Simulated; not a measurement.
# BaLiF3: which structure is lowest, part 2 of 3

Which of 2 starting structures gives the lowest energy for BaLiF3? Each is relaxed alike.

DFT PBE, scalar-relativistic, plane waves, PAW. Earlier steps stand in the parts before.

### Step 6. A loose first relaxation (candidate B)

The input, input.yaml:

```yaml
crystal:
  lattice:
    - [5.5729764966, 0.0, 0.0]
    - [-2.7864882483, 4.8263392208, 0.0]
    - [0.0, 0.0, 4.7612818737]
  atoms:
    - { symbol: Ba, position: [0.3333333333, 0.6666666667, 0.75] }
    - { symbol: Ba, position: [0.6666666667, 0.3333333333, 0.25] }
    - { symbol: Li, position: [0.0, 0.0, 0.5] }
    - { symbol: Li, position: [0.0, 0.0, 0.0] }
    - { symbol: F, position: [0.146, 0.2919999999, 0.25] }
    - { symbol: F, position: [0.854, 0.146, 0.75] }
    - { symbol: F, position: [0.854, 0.7080000001, 0.75] }
    - { symbol: F, position: [0.146, 0.854, 0.25] }
    - { symbol: F, position: [0.7080000001, 0.854, 0.25] }
    - { symbol: F, position: [0.2919999999, 0.146, 0.75] }
basis:
  ecutwfc: 420
kpoints:
  mp_grid: { grid: [6, 6, 4] }
hamiltonian:
  xc: pbe
scf:
  occupations: { method: gaussian, width: 0.1 }
  lower_state_search: "off"
output:
  forces: true
  stress: true
  eigenvalues: true
relax:
  adjacent_minimum: "off"
  f_tol: 0.04
  max_steps: 70
  cell: { stress_tol: 0.4 }
```

The run is started by

```
$ dft run input.yaml --threads 1 --pin off --max-ram 2560MiB --backend cpu --events-out ev --progress --plain --runs-dir out
```

The program printed:

```text
Warning: RAYON_NUM_THREADS=1 ignored (pool sized by the plan → 1); use --threads N
Engine: dft, x86_64-unknown-linux-gnu
Pseudopotentials: kind: paw
Pseudopotential: Ba, paw, valence charge 10, recommended cutoff 420 eV (normal), Ba.paw
Pseudopotential: Li, paw, valence charge 3, recommended cutoff 420 eV (normal), Li.paw
Pseudopotential: F, paw, valence charge 7, recommended cutoff 420 eV (normal), F.paw
Functional definition: PBE
  parameter kappa = 0.804
  parameter beta = 0.06672455060314922
  exchange = pbe_x(kappa = kappa, mu = beta*pi^2/3)
  correlation = pbe_c(beta = beta)
Crystal: 10 atoms, lattice volume = 128.065 Å³
Basis set: ecut = 420 eV, 2511 PW (Γ), exchange–correlation on 80×80×64 points (8 copies of the dense FFT grid, shifted against one another)
Bands: 44, of which v1, the nominal top of the filled ones, is band 34 counted from 1 (33 counted from 0)
Symmetry: 24 space group operations
Space group: P63/mmc (ITA 194), of the structure as read, at distance tolerance 5.0e-5 Å
k-points: 21 of 144
Non-local potential: Ba, projectors of the file, l = 0: 3, l = 1: 2, l = 2: 2, l = 3: 2
Non-local potential: Li, projectors of the file, l = 0: 3, l = 1: 2, l = 2: 1
Non-local potential: F, projectors of the file, l = 0: 2, l = 1: 2, l = 2: 1
PAW form: soft (Blöchl's): semilocal exchange-correlation on the pseudo side does not see the compensation charge
PAW one-centre angular grid: Ba, 194 points (default); XC on 64 Gauss nodes
PAW one-centre angular grid: Li, 110 points (default); XC on 64 Gauss nodes
PAW one-centre angular grid: F, 110 points (default); XC on 64 Gauss nodes
Initial density: superposition of atomic densities (neutral atoms: chi_scale 0, normalization atom), corrected by the library's trained network
Initial wavefunctions: pseudopotential atomic-orbital guess
Functional: x = pbe(κ = 0.804, μ = 0.2195149727645171), c = pbe(β = 0.06672455060314922)
SCF iter   1: F=—  HF=-17175.536761 eV  |F-HF|=—  |Δ(HF+E_count)|=         —  Δρ=1.96e-3  dr2=4.31e-3  ethr=1.77e-3  ⟨swp⟩=11.0  Hψ=5059  notcnv=0
preconditioner: auto → Resta (q_TF=auto, 2.455 Å⁻¹)  ε∞=3.5  [insulator: Δε(μ)=6.919 eV  Ē_g=16.453 eV  σ=0.100 eV  W_gap=1.00  n_scr=26 (ndim 8)  ℏωp=26.3 eV  f_vac=0.001  D(μ)=0.00/eV (n_scr^D=0)  ε∞_Penn≈3.5]
SCF iter   2: F=—  HF=-17175.538270 eV  |F-HF|=—  |Δ(HF+E_count)|=   1.51e-3  Δρ=1.42e-3  dr2=1.25e-3  ethr=6.34e-6  ⟨swp⟩=2.0  Hψ=1749  notcnv=0  defer=1
SCF iter   3: F=—  HF=-17175.538161 eV  |F-HF|=—  |Δ(HF+E_count)|=   1.09e-4  Δρ=5.09e-4  dr2=1.25e-4  ethr=1.84e-6  ⟨swp⟩=2.0  Hψ=1211  notcnv=0  defer=1
SCF iter   4: F=—  HF=-17175.538372 eV  |F-HF|=—  |Δ(HF+E_count)|=   2.11e-4  Δρ=1.91e-4  dr2=3.50e-5  ethr=1.84e-7  ⟨swp⟩=2.0  Hψ=1519  notcnv=0  defer=1
SCF iter   5: F=—  HF=-17175.538748 eV  |F-HF|=—  |Δ(HF+E_count)|=   3.76e-4  Δρ=5.05e-5  dr2=3.57e-6  ethr=5.15e-8  ⟨swp⟩=2.0  Hψ=1189  notcnv=0  defer=1
SCF iter   6: F=—  HF=-17175.538747 eV  |F-HF|=—  |Δ(HF+E_count)|=   7.73e-7  Δρ=1.11e-5  dr2=2.34e-7  ethr=5.24e-9  ⟨swp⟩=2.0  Hψ=1221  notcnv=0  defer=1
SCF iter   7: F=-17175.538747 eV  HF=-17175.538747 eV  |F-HF|=3.20e-8  |Δ(HF+E_count)|=   5.60e-8  Δρ=4.82e-6  dr2=3.89e-8  ethr=1.47e-10  ⟨swp⟩=10.4  Hψ=4267  notcnv=0
SCF 1 converged in 7 iterations: F = -17175.538747 eV  dr2 = 3.89e-8
relax step   1: F+E_penalty+E_count = -17175.53874721 eV  Δ(F+E_penalty+E_count) = +0.000e0 eV  max|allowed force component| = 2.114e0 eV/Å  Δτ_max = 0.0000 Å  P = +6.078 GPa  Ω = 128.065 Å³  (7 SCF iters, dr2 threshold 1.00e-7 eV, accepted)
Crystal: 10 atoms, lattice volume = 112.078 Å³
Basis set: ecut = 420 eV, 2193 PW (Γ), exchange–correlation on 80×80×64 points (8 copies of the dense FFT grid, shifted against one another)
Initial density: handed on by an earlier stage of this run
Initial wavefunctions: those handed on with the density
iter 1 solved again at ethr=4.52e-4 eV; its pass at ethr=3.10e-3 eV (dr2=3.08e-1 eV) is discarded
SCF iter   1: F=—  HF=-17175.833883 eV  |F-HF|=—  |Δ(HF+E_count)|=         —  Δρ=2.20e-2  dr2=3.09e-1  ethr=4.52e-4  ⟨swp⟩=1.0  Hψ=5563  notcnv=0
preconditioner: auto → Resta (q_TF=auto, 2.510 Å⁻¹)  ε∞=3.6  [insulator: Δε(μ)=7.278 eV  Ē_g=17.522 eV  σ=0.100 eV  W_gap=1.00  n_scr=26 (ndim 8)  ℏωp=28.1 eV  f_vac=0.000  D(μ)=0.00/eV (n_scr^D=0)  ε∞_Penn≈3.6]
SCF iter   2: F=—  HF=-17175.749015 eV  |F-HF|=—  |Δ(HF+E_count)|=   8.49e-2  Δρ=1.07e-2  dr2=5.21e-2  ethr=4.52e-4  ⟨swp⟩=2.1  Hψ=1515  notcnv=0
SCF iter   3: F=—  HF=-17175.735860 eV  |F-HF|=—  |Δ(HF+E_count)|=   1.32e-2  Δρ=3.39e-3  dr2=8.25e-3  ethr=7.66e-5  ⟨swp⟩=2.0  Hψ=1488  notcnv=0  defer=15
SCF iter   4: F=—  HF=-17175.734345 eV  |F-HF|=—  |Δ(HF+E_count)|=   1.51e-3  Δρ=8.79e-4  dr2=5.72e-4  ethr=1.21e-5  ⟨swp⟩=2.1  Hψ=1344  notcnv=0  defer=15
SCF iter   5: F=—  HF=-17175.734385 eV  |F-HF|=—  |Δ(HF+E_count)|=   3.99e-5  Δρ=1.22e-4  dr2=9.33e-6  ethr=8.41e-7  ⟨swp⟩=2.2  Hψ=1491  notcnv=0  defer=15
SCF iter   6: F=-17175.734391 eV  HF=-17175.734390 eV  |F-HF|=9.81e-8  |Δ(HF+E_count)|=   5.72e-6  Δρ=1.55e-5  dr2=1.50e-7  ethr=1.47e-9  ⟨swp⟩=10.8  Hψ=4882  notcnv=0
SCF 2 converged in 6 iterations: F = -17175.734391 eV  dr2 = 1.50e-7
relax step   2: F+E_penalty+E_count = -17175.73439056 eV  Δ(F+E_penalty+E_count) = -1.956e-1 eV  max|allowed force component| = 1.568e-1 eV/Å  Δτ_max = 0.1809 Å  P = +17.065 GPa  Ω = 112.078 Å³  energy of the carried Pulay correction = +5.892e-2 eV  (6 SCF iters, dr2 threshold 1.00e-6 eV, accepted)
Crystal: 10 atoms, lattice volume = 125.825 Å³
Basis set: ecut = 420 eV, 2439 PW (Γ), exchange–correlation on 80×80×64 points (8 copies of the dense FFT grid, shifted against one another)
iter 1 solved again at ethr=1.14e-4 eV; its pass at ethr=3.10e-3 eV (dr2=7.75e-2 eV) is discarded
SCF iter   1: F=—  HF=-17176.526607 eV  |F-HF|=—  |Δ(HF+E_count)|=         —  Δρ=8.09e-3  dr2=7.88e-2  ethr=1.14e-4  ⟨swp⟩=1.1  Hψ=4921  notcnv=0
preconditioner: auto → Resta (q_TF=auto, 2.462 Å⁻¹)  ε∞=3.4  [insulator: Δε(μ)=7.510 eV  Ē_g=16.962 eV  σ=0.100 eV  W_gap=1.00  n_scr=26 (ndim 8)  ℏωp=26.5 eV  f_vac=0.000  D(μ)=0.00/eV (n_scr^D=0)  ε∞_Penn≈3.4]
SCF iter   2: F=—  HF=-17176.504857 eV  |F-HF|=—  |Δ(HF+E_count)|=   2.18e-2  Δρ=4.81e-3  dr2=2.31e-2  ethr=1.14e-4  ⟨swp⟩=2.8  Hψ=1555  notcnv=0
SCF iter   3: F=—  HF=-17176.498268 eV  |F-HF|=—  |Δ(HF+E_count)|=   6.59e-3  Δρ=2.14e-3  dr2=4.44e-3  ethr=3.39e-5  ⟨swp⟩=2.0  Hψ=1571  notcnv=0  defer=2
SCF iter   4: F=—  HF=-17176.497219 eV  |F-HF|=—  |Δ(HF+E_count)|=   1.05e-3  Δρ=5.00e-4  dr2=2.37e-4  ethr=6.53e-6  ⟨swp⟩=2.0  Hψ=1252  notcnv=0  defer=2
SCF iter   5: F=—  HF=-17176.497608 eV  |F-HF|=—  |Δ(HF+E_count)|=   3.89e-4  Δρ=6.78e-5  dr2=4.68e-6  ethr=3.49e-7  ⟨swp⟩=2.2  Hψ=1492  notcnv=0  defer=2
SCF iter   6: F=-17176.497613 eV  HF=-17176.497613 eV  |F-HF|=1.09e-7  |Δ(HF+E_count)|=   4.60e-6  Δρ=9.99e-6  dr2=1.30e-7  ethr=1.47e-9  ⟨swp⟩=9.6  Hψ=4466  notcnv=0
SCF 3 converged in 6 iterations: F = -17176.497613 eV  dr2 = 1.30e-7
relax step   3: F+E_penalty+E_count = -17176.49761302 eV  Δ(F+E_penalty+E_count) = -7.632e-1 eV  max|allowed force component| = 5.530e-1 eV/Å  Δτ_max = 0.0510 Å  P = +4.426 GPa  Ω = 125.825 Å³  energy of the carried Pulay correction = +7.805e-3 eV  (6 SCF iters, dr2 threshold 1.00e-6 eV, accepted)
Crystal: 10 atoms, lattice volume = 130.004 Å³
Basis set: ecut = 420 eV, 2571 PW (Γ), exchange–correlation on 80×80×64 points (8 copies of the dense FFT grid, shifted against one another)
iter 1 solved again at ethr=8.20e-6 eV; its pass at ethr=3.10e-3 eV (dr2=5.57e-3 eV) is discarded
SCF iter   1: F=—  HF=-17176.626911 eV  |F-HF|=—  |Δ(HF+E_count)|=         —  Δρ=3.28e-3  dr2=5.59e-3  ethr=8.20e-6  ⟨swp⟩=1.9  Hψ=5121  notcnv=0
preconditioner: auto → Resta (q_TF=auto, 2.449 Å⁻¹)  ε∞=3.4  [insulator: Δε(μ)=7.369 eV  Ē_g=16.729 eV  σ=0.100 eV  W_gap=1.00  n_scr=26 (ndim 8)  ℏωp=26.1 eV  f_vac=0.000  D(μ)=0.00/eV (n_scr^D=0)  ε∞_Penn≈3.4]
SCF iter   2: F=—  HF=-17176.625528 eV  |F-HF|=—  |Δ(HF+E_count)|=   1.38e-3  Δρ=1.79e-3  dr2=1.58e-3  ethr=8.20e-6  ⟨swp⟩=1.5  Hψ=1198  notcnv=0
SCF iter   3: F=—  HF=-17176.625210 eV  |F-HF|=—  |Δ(HF+E_count)|=   3.18e-4  Δρ=3.87e-4  dr2=1.32e-4  ethr=2.32e-6  ⟨swp⟩=2.7  Hψ=1468  notcnv=0
SCF iter   4: F=—  HF=-17176.625526 eV  |F-HF|=—  |Δ(HF+E_count)|=   3.17e-4  Δρ=1.38e-4  dr2=1.91e-5  ethr=1.93e-7  ⟨swp⟩=2.0  Hψ=1542  notcnv=0
SCF iter   5: F=—  HF=-17176.625529 eV  |F-HF|=—  |Δ(HF+E_count)|=   2.81e-6  Δρ=3.13e-5  dr2=1.17e-6  ethr=2.81e-8  ⟨swp⟩=2.2  Hψ=1403  notcnv=0
SCF iter   6: F=-17176.625530 eV  HF=-17176.625530 eV  |F-HF|=1.25e-8  |Δ(HF+E_count)|=   5.66e-7  Δρ=4.31e-6  dr2=2.43e-8  ethr=1.47e-9  ⟨swp⟩=6.3  Hψ=3887  notcnv=0
SCF 4 converged in 6 iterations: F = -17176.625530 eV  dr2 = 2.43e-8
relax step   4: F+E_penalty+E_count = -17176.62552960 eV  Δ(F+E_penalty+E_count) = -1.279e-1 eV  max|allowed force component| = 2.141e-1 eV/Å  Δτ_max = 0.0272 Å  P = +1.215 GPa  Ω = 130.004 Å³  energy of the carried Pulay correction = -6.651e-3 eV  (6 SCF iters, dr2 threshold 1.00e-6 eV, accepted)
Crystal: 10 atoms, lattice volume = 131.660 Å³
Basis set: ecut = 420 eV, 2631 PW (Γ), exchange–correlation on 80×80×64 points (8 copies of the dense FFT grid, shifted against one another)
iter 1 solved again at ethr=4.06e-6 eV; its pass at ethr=3.10e-3 eV (dr2=2.76e-3 eV) is discarded
SCF iter   1: F=—  HF=-17176.643547 eV  |F-HF|=—  |Δ(HF+E_count)|=         —  Δρ=2.64e-3  dr2=2.71e-3  ethr=4.06e-6  ⟨swp⟩=2.3  Hψ=5301  notcnv=0
preconditioner: auto → Resta (q_TF=auto, 2.444 Å⁻¹)  ε∞=3.4  [insulator: Δε(μ)=7.384 eV  Ē_g=16.669 eV  σ=0.100 eV  W_gap=1.00  n_scr=26 (ndim 8)  ℏωp=25.9 eV  f_vac=0.000  D(μ)=0.00/eV (n_scr^D=0)  ε∞_Penn≈3.4]
SCF iter   2: F=—  HF=-17176.643102 eV  |F-HF|=—  |Δ(HF+E_count)|=   4.45e-4  Δρ=1.38e-3  dr2=7.51e-4  ethr=3.99e-6  ⟨swp⟩=1.4  Hψ=1196  notcnv=0
SCF iter   3: F=—  HF=-17176.643267 eV  |F-HF|=—  |Δ(HF+E_count)|=   1.66e-4  Δρ=1.66e-4  dr2=2.71e-5  ethr=1.10e-6  ⟨swp⟩=2.2  Hψ=1457  notcnv=0
SCF iter   4: F=—  HF=-17176.643271 eV  |F-HF|=—  |Δ(HF+E_count)|=   3.90e-6  Δρ=1.35e-4  dr2=1.33e-5  ethr=3.98e-8  ⟨swp⟩=2.0  Hψ=1589  notcnv=0
SCF iter   5: F=-17176.643268 eV  HF=-17176.643268 eV  |F-HF|=2.50e-9  |Δ(HF+E_count)|=   3.12e-6  Δρ=2.61e-5  dr2=3.34e-7  ethr=1.47e-9  ⟨swp⟩=6.2  Hψ=4547  notcnv=0
SCF 5 converged in 5 iterations: F = -17176.643268 eV  dr2 = 3.34e-7
relax step   5: F+E_penalty+E_count = -17176.64326816 eV  Δ(F+E_penalty+E_count) = -1.774e-2 eV  max|allowed force component| = 9.903e-3 eV/Å  Δτ_max = 0.0226 Å  P = -0.056 GPa  Ω = 131.660 Å³  energy of the carried Pulay correction = -1.225e-2 eV  (5 SCF iters, dr2 threshold 1.00e-6 eV, accepted)
Initial wavefunctions: pseudopotential atomic-orbital guess (no wavefunctions were taken with the density)
iter 1 solved again at ethr=2.29e-6 eV; its pass at ethr=3.10e-3 eV (dr2=1.56e-3 eV) is discarded
SCF iter   1: F=—  HF=-17176.660317 eV  |F-HF|=—  |Δ(HF+E_count)|=         —  Δρ=4.05e-4  dr2=3.01e-5  ethr=2.29e-6  ⟨swp⟩=2.3  Hψ=6916  notcnv=0
preconditioner: auto → Resta (q_TF=auto, 2.444 Å⁻¹)  ε∞=3.4  [insulator: Δε(μ)=7.376 eV  Ē_g=16.664 eV  σ=0.100 eV  W_gap=1.00  n_scr=26 (ndim 8)  ℏωp=25.9 eV  f_vac=0.000  D(μ)=0.00/eV (n_scr^D=0)  ε∞_Penn≈3.4]
SCF iter   2: F=—  HF=-17176.660612 eV  |F-HF|=—  |Δ(HF+E_count)|=   2.96e-4  Δρ=1.83e-4  dr2=8.53e-6  ethr=4.42e-8  ⟨swp⟩=2.0  Hψ=1593  notcnv=0
SCF iter   3: F=—  HF=-17176.660639 eV  |F-HF|=—  |Δ(HF+E_count)|=   2.63e-5  Δρ=7.75e-5  dr2=9.77e-7  ethr=1.25e-8  ⟨swp⟩=2.1  Hψ=1264  notcnv=0
SCF iter   4: F=—  HF=-17176.660645 eV  |F-HF|=—  |Δ(HF+E_count)|=   6.10e-6  Δρ=2.51e-6  dr2=4.38e-9  ethr=9.41e-12  ⟨swp⟩=6.7  Hψ=4604  notcnv=0
SCF iter   5: F=-17176.660645 eV  HF=-17176.660645 eV  |F-HF|=1.82e-10  |Δ(HF+E_count)|=   9.77e-9  Δρ=4.67e-7  dr2=2.56e-10  ethr=6.43e-12  ⟨swp⟩=3.0  Hψ=2956  notcnv=0
SCF 6 converged in 5 iterations: F = -17176.660645 eV  dr2 = 2.56e-10
relax step   6: F+E_penalty+E_count = -17176.66064483 eV  Δ(F+E_penalty+E_count) = -1.738e-2 eV  max|allowed force component| = 1.045e-2 eV/Å  Δτ_max = 0.0000 Å  P = +0.192 GPa  Ω = 131.660 Å³  stress off target by 2.49e-1 GPa  SCF on the basis re-selected at this cell (its energy is not comparable with the rows above)  (5 SCF iters)
basis re-selected at this cell: Δ(F+E_penalty+E_count) = -1.738e-2 eV, ΔP = +0.248 GPa vs the last step (what re-selecting the basis moved, of the pressure what is left beyond the Pulay correction that the steps carried, after the strain that the cell walked since its last selection, with what the two solves' SCF thresholds leave and, on support functions, any second-order correction that the steps lacked; it is no measure of the basis error at this ecutwfc). This SCF's stress stands 2.49e-1 GPa from its target on what of the cell is left free (relax.cell.stress_tol is 4.00e-1 GPa) and its largest allowed force component is 1.04e-2 eV/Å (relax.f_tol is 4.00e-2 eV/Å): within both
SCF converged after 5 iterations
Free energy (F): -17176.660645 eV
Harris-Foulkes:  -17176.660645 eV  (|F-HF|=1.82e-10)
Internal energy: -17176.660645 eV  (E = F + TS)
E sigma→0 (E₀):  -17176.660645 eV
Fermi energy:    8.210067 eV
--- Per-component energies (eV) ---
  E_band       = -322.769483
  E_kinetic    = 1627.209965
  E_local      = -3949.964832  (includes V_loc(G=0)·N_el)
  E_nonlocal   = 487.392927
  E_hartree    = 1463.723707
  E_xc         = -843.709043
  E_vxc        = -921.919739  (∫ρ·V_xc dr)
  E_paw        = -11696.457946  (= ΣΔE_a)
  E_vpaw       = -492.948665  (= ΣTr[D̂ρ^β])
  E_aug_tail   = 0.012695  (compensation charges beyond the density's cutoff)
  E_ewald      = -4264.868118
  E_smearing   = -0.000000  (= −TS)
  E_closure    = 0.000000  (closes the sum)
  Σ components = -17176.660645   (vs F -17176.660645, Δ=0.00e0)
--- Forces (eV/Å), atoms counted from 1 ---
  atom   1  Ba     0.00000000     0.00000000     0.00000000
  atom   2  Ba     0.00000000    -0.00000000    -0.00000000
  atom   3  Li    -0.00000000     0.00000000    -0.00000000
  atom   4  Li     0.00000000     0.00000000    -0.00000000
  atom   5  F     -0.00000000    -0.01044790    -0.00000000
  atom   6  F      0.00904815    -0.00522395     0.00000000
  atom   7  F      0.00000000     0.01044790     0.00000000
  atom   8  F     -0.00904815     0.00522395    -0.00000000
  atom   9  F      0.00904815     0.00522395    -0.00000000
  atom  10  F     -0.00904815    -0.00522395     0.00000000
  max |Σ_I F_I| component: 7.81e-18 eV/Å
--- Stress (GPa, compression-positive) ---
        0.249057       0.000000      -0.000000
       -0.000000       0.249057       0.000000
       -0.000000       0.000000       0.077816
  P = ⅓ Tr σ = 0.1920 GPa (1.920 kbar)
--- Band table (eV; the first three rows and the last of 21) ---
  k-point 0: bands = ["-36.5629", "-36.4667", "-19.0589", "-18.7980", "-15.0570", "-14.9101", "-14.9054", "-14.9054", "-14.6801", "-14.6801", "-4.5034", "-4.5034", "-4.4131", "-3.9671", "-3.9671", "-3.8262", "2.1339", "2.2283", "2.8832", "2.8832", "2.9794", "3.2233", "3.2233", "3.6644", "3.6644", "3.7622", "3.8707", "3.8707", "4.3823", "4.3939", "4.3939", "4.4849", "4.5224", "4.5224", "12.4578", "12.6015", "12.6015", "12.7576", "13.0141", "13.0141", "13.3590", "13.3590", "14.6318", "15.5887"]
  k-point 1: bands = ["-36.5488", "-36.4808", "-19.0065", "-18.8205", "-15.0699", "-14.9700", "-14.8698", "-14.8698", "-14.7102", "-14.7102", "-4.4692", "-4.4692", "-4.2895", "-4.0911", "-4.0911", "-3.8979", "2.1709", "2.3477", "3.0689", "3.0689", "3.1207", "3.1207", "3.2215", "3.6822", "3.6822", "3.8492", "3.9940", "4.0619", "4.0619", "4.2875", "4.3815", "4.3815", "4.4908", "4.4908", "11.8983", "11.8983", "12.7982", "12.7982", "13.0833", "13.1880", "14.5040", "14.5040", "14.7930", "15.3238"]
  k-point 2: bands = ["-36.5149", "-36.5149", "-18.8984", "-18.8984", "-15.0563", "-15.0563", "-14.7873", "-14.7873", "-14.7873", "-14.7873", "-4.3244", "-4.3244", "-4.3244", "-4.3244", "-4.0674", "-4.0674", "2.4160", "2.4160", "3.1439", "3.1439", "3.1439", "3.1439", "3.4176", "3.4176", "3.9572", "3.9572", "3.9572", "3.9572", "4.0640", "4.0640", "4.4185", "4.4185", "4.4185", "4.4185", "12.0684", "12.0684", "12.0684", "12.0684", "13.7060", "13.7060", "15.2538", "15.2538", "15.2538", "15.2538"]
  k-point 20: bands = ["-36.5149", "-36.5149", "-18.8734", "-18.8734", "-14.9803", "-14.9803", "-14.9729", "-14.9729", "-14.7697", "-14.7697", "-4.2276", "-4.2276", "-4.0601", "-4.0601", "-3.8751", "-3.8751", "2.5160", "2.5160", "2.7430", "2.7430", "2.7786", "2.7786", "3.6499", "3.6499", "3.7848", "3.7848", "3.7946", "3.7946", "3.8055", "3.8055", "4.0897", "4.0897", "4.1823", "4.1823", "13.2405", "13.2405", "13.2871", "13.2871", "14.3329", "14.3329", "14.5841", "14.5841", "14.8865", "14.8865"]
--- Relaxed structure (5 steps of the walk, 5 accepted, 1 SCFs on fresh bases) ---
  F+E_penalty+E_count = -17176.66064483 eV   max|allowed force component| = 1.045e-2 eV/Å   (the final SCF, on the basis selected at the relaxed cell)
  cell:  # Å, volume = 131.6605 Å³
    - [5.684556213474748, 1.3911892011091107e-32, 1.4195808174582761e-34]
    - [-2.842278106737374, 4.922970090109809, 6.666567895134545e-34]
    - [1.2128212667870284e-34, 7.2769276007221706e-34, 4.704697364885965]
  atoms:
    - { symbol: Ba, position: [0.3333333333333333, 0.6666666666666667, 0.7500000000000002] }
    - { symbol: Ba, position: [0.6666666666666669, 0.3333333333333333, 0.25000000000000006] }
    - { symbol: Li, position: [-1.5531913031425628e-18, -1.1142280990901878e-18, 0.5000000000000001] }
    - { symbol: Li, position: [-1.553191303142563e-18, -1.114228099090188e-18, -3.7092061506874214e-68] }
    - { symbol: F, position: [0.1646152466457661, 0.3292304932915323, 0.25000000000000006] }
    - { symbol: F, position: [0.835384753354234, 0.16461524664576613, 0.7500000000000002] }
    - { symbol: F, position: [0.835384753354234, 0.6707695067084677, 0.7500000000000002] }
    - { symbol: F, position: [0.16461524664576616, 0.8353847533542339, 0.25000000000000006] }
    - { symbol: F, position: [0.6707695067084677, 0.8353847533542339, 0.25000000000000006] }
    - { symbol: F, position: [0.3292304932915324, 0.16461524664576613, 0.7500000000000002] }
```

Wall time 26 s (1 thread of Intel Xeon 6975P-C (Granite Rapids), shared host); peak memory 0.5 GiB.

Relaxation path:

| step | E - E(step 1) (eV/cell) | largest force component (eV/Å) | pressure (GPa) | volume (Å³) |
| --- | --- | --- | --- | --- |
| 1 | 0.0000 | 2.1140 | 6.08 | 128.06 |
| 2 | -0.1956 | 0.1568 | 17.07 | 112.08 |
| 3 | -0.9589 | 0.5530 | 4.43 | 125.83 |
| 4 | -1.0868 | 0.2141 | 1.22 | 130.00 |
| 5 | -1.1045 | 0.0099 | -0.06 | 131.66 |
| 6 | -1.1219 | 0.0104 | 0.19 | 131.66 |

Step 1 is the start. Step 6 repeats the geometry before it on a plane-wave basis chosen anew for that cell, so its energy need not be comparable with the rows above.

|  | before | after | change |
| --- | --- | --- | --- |
| a (Å) | 5.573 | 5.685 | +2.0 % |
| b (Å) | 5.573 | 5.685 | +2.0 % |
| c (Å) | 4.761 | 4.705 | -1.2 % |
| volume (Å³/atom) | 12.81 | 13.17 | +2.8 % |
| shortest distance (Å) | 1.845 | 2.003 | +8.6 % |
| space group (0.01 Å) | P6_3/mmc | P6_3/mmc | same |

The run keeps the 24 symmetry operations of the start, so it could not have lowered the symmetry.

(Continued in part 3 of 3.)
